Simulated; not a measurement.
# CdBiO4: a trial structure relaxed, part 2 of 2

Aim: relax a trial structure of CdBiO4 and see where it ends.

DFT PBE, scalar-relativistic, plane waves, PAW. The steps go on from the part before.

## 4. Relaxation on the finer mesh

The end of the coarse run is made exact in the group found at a tolerance of 0.06 Å and reduced to its primitive cell.

Contents of input.yaml:

```yaml
crystal:
  lattice:
    - [0.0, 3.3578013863, 3.3578013863]
    - [3.3578013863, 0.0, 3.3578013863]
    - [3.3578013863, 3.3578013863, 0.0]
  atoms:
    - { symbol: Cd, position: [0.0, 0.0, 0.0] }
    - { symbol: Bi, position: [0.25, 0.25, 0.25] }
    - { symbol: O, position: [0.6256055686, 0.6256055686, 0.1231832941] }
    - { symbol: O, position: [0.6256055686, 0.1231832941, 0.6256055686] }
    - { symbol: O, position: [0.1231832941, 0.6256055686, 0.6256055686] }
    - { symbol: O, position: [0.6256055686, 0.6256055686, 0.6256055686] }
basis:
  ecutwfc: 420
kpoints:
  mp_grid: { grid: [10, 10, 10] }
hamiltonian:
  xc: pbe
scf:
  occupations: { method: gaussian, width: 0.1 }
output:
  forces: true
  stress: true
  eigenvalues: true
relax:
  adjacent_minimum: "off"
  f_tol: 0.01
  max_steps: 80
  cell: { stress_tol: 0.05 }
```

On the command line:

```bash
$ dft run input.yaml --threads 1 --pin off --max-ram 2560MiB --backend cpu --events-out ev --progress --plain --runs-dir out
```

Output, shortened:

```text
Warning: RAYON_NUM_THREADS=1 ignored (pool sized by the plan → 1); use --threads N
[...]
Pseudopotentials: kind: paw
Pseudopotential: Cd, paw, valence charge 20, recommended cutoff 420 eV (normal), Cd.paw
Pseudopotential: Bi, paw, valence charge 15, recommended cutoff 420 eV (normal), Bi.paw
Pseudopotential: O, paw, valence charge 6, recommended cutoff 420 eV (normal), O.paw
Functional definition: PBE
[...]
Crystal: 6 atoms, lattice volume = 75.717 Å³
Basis set: ecut = 420 eV, 1459 PW (Γ), exchange–correlation on 64×64×64 points (8 copies of the dense FFT grid, shifted against one another)
Bands: 36, of which v1, the nominal top of the filled ones, is band 30 counted from 1 (29 counted from 0)
Symmetry: 24 space group operations
Space group: F-43m (ITA 216), of the structure as read, at distance tolerance 4.2e-5 Å
k-points: 47 of 1000 (time reversal used)
[...]
--- Band table (eV; the first three rows and the last of 47) ---
[...]
--- Relaxed structure (2 steps of the walk, 2 accepted, 1 SCFs on fresh bases) ---
  F+E_penalty+E_count = -22906.27551444 eV   max|allowed force component| = 5.752e-3 eV/Å   (the final SCF, on the basis selected at the relaxed cell)
  cell:  # Å, volume = 75.7092 Å³
    - [1.910764512335846e-34, 3.357681470974381, 3.357681470974381]
    - [3.357681470974381, -2.0381488131582364e-33, 3.357681470974381]
    - [3.357681470974381, 3.357681470974381, -2.662331887187946e-33]
  atoms:
    - { symbol: Cd, position: [1.5644800333909268e-17, 1.5601748267085263e-17, 1.5601748267085263e-17] }
    - { symbol: Bi, position: [0.25000000000000006, 0.25000000000000006, 0.25000000000000006] }
    - { symbol: O, position: [0.6260227181579129, 0.6260227181579129, 0.12193184552626157] }
    - { symbol: O, position: [0.6260227181579129, 0.12193184552626157, 0.6260227181579128] }
    - { symbol: O, position: [0.12193184552626157, 0.6260227181579129, 0.6260227181579128] }
    - { symbol: O, position: [0.6260227181579129, 0.6260227181579129, 0.6260227181579129] }
```

Wall time 40 s (1 thread of Arm Neoverse V2, shared host); peak memory 0.39 GiB.

Step by step:

```csv
step,energy from step 1 (eV/cell),largest force component (eV/Å),pressure (GPa),volume (Å³)
1,0.0000,0.0362,-0.02,75.72
2,-0.0007,0.0058,-0.01,75.71
3,-0.0007,0.0058,-0.01,75.71
```

Step 1 is the start. Step 3 repeats the geometry before it on a plane-wave basis chosen anew for that cell, so its energy need not be comparable with the rows above.

Lengths and angles in the start's conventional setting:

|  | before | after | change |
| --- | --- | --- | --- |
| a (Å) | 6.716 | 6.715 | 0.0 % |
| b (Å) | 6.716 | 6.715 | 0.0 % |
| c (Å) | 6.716 | 6.715 | 0.0 % |
| volume (Å³/atom) | 12.62 | 12.62 | 0.0 % |
| shortest distance (Å) | 2.363 | 2.355 | -0.3 % |
| space group (0.01 Å) | F-43m | F-43m | same |

The run keeps the 24 symmetry operations of the start, so it could not have lowered the symmetry.

## 5. What came out

This closing draws on all 2 parts. Changes of volume or cell count from the first structure of part 1.

```
                                                              quantity                                                                      value
                                symmetry at the end (tolerance 0.05 Å)                                                space group F-43m (No. 216)
                                                     conventional cell  a = 6.715 Å, b = 6.715 Å, c = 6.715 Å, α = 90.00°, β = 90.00°, γ = 90.00°
                                                                volume                                                              12.62 Å³/atom
energy over the elements (uncorrected; H, N, O, F and Cl as molecules)                                                              +0.77 eV/atom
                                                       gap on the mesh                                                               none (metal)
```

The space group F-43m (No. 216) is kept, and the volume per atom shrinks by 23.4 % from the first guess. The formation energy is positive, so the separate elements lie lower. No finished test with a distortion of lower symmetry is shown, so the end may be a saddle point. The runs treat Bi without spin-orbit coupling. Spin polarisation is off in the runs that give these values; a magnetic solution could lie lower.
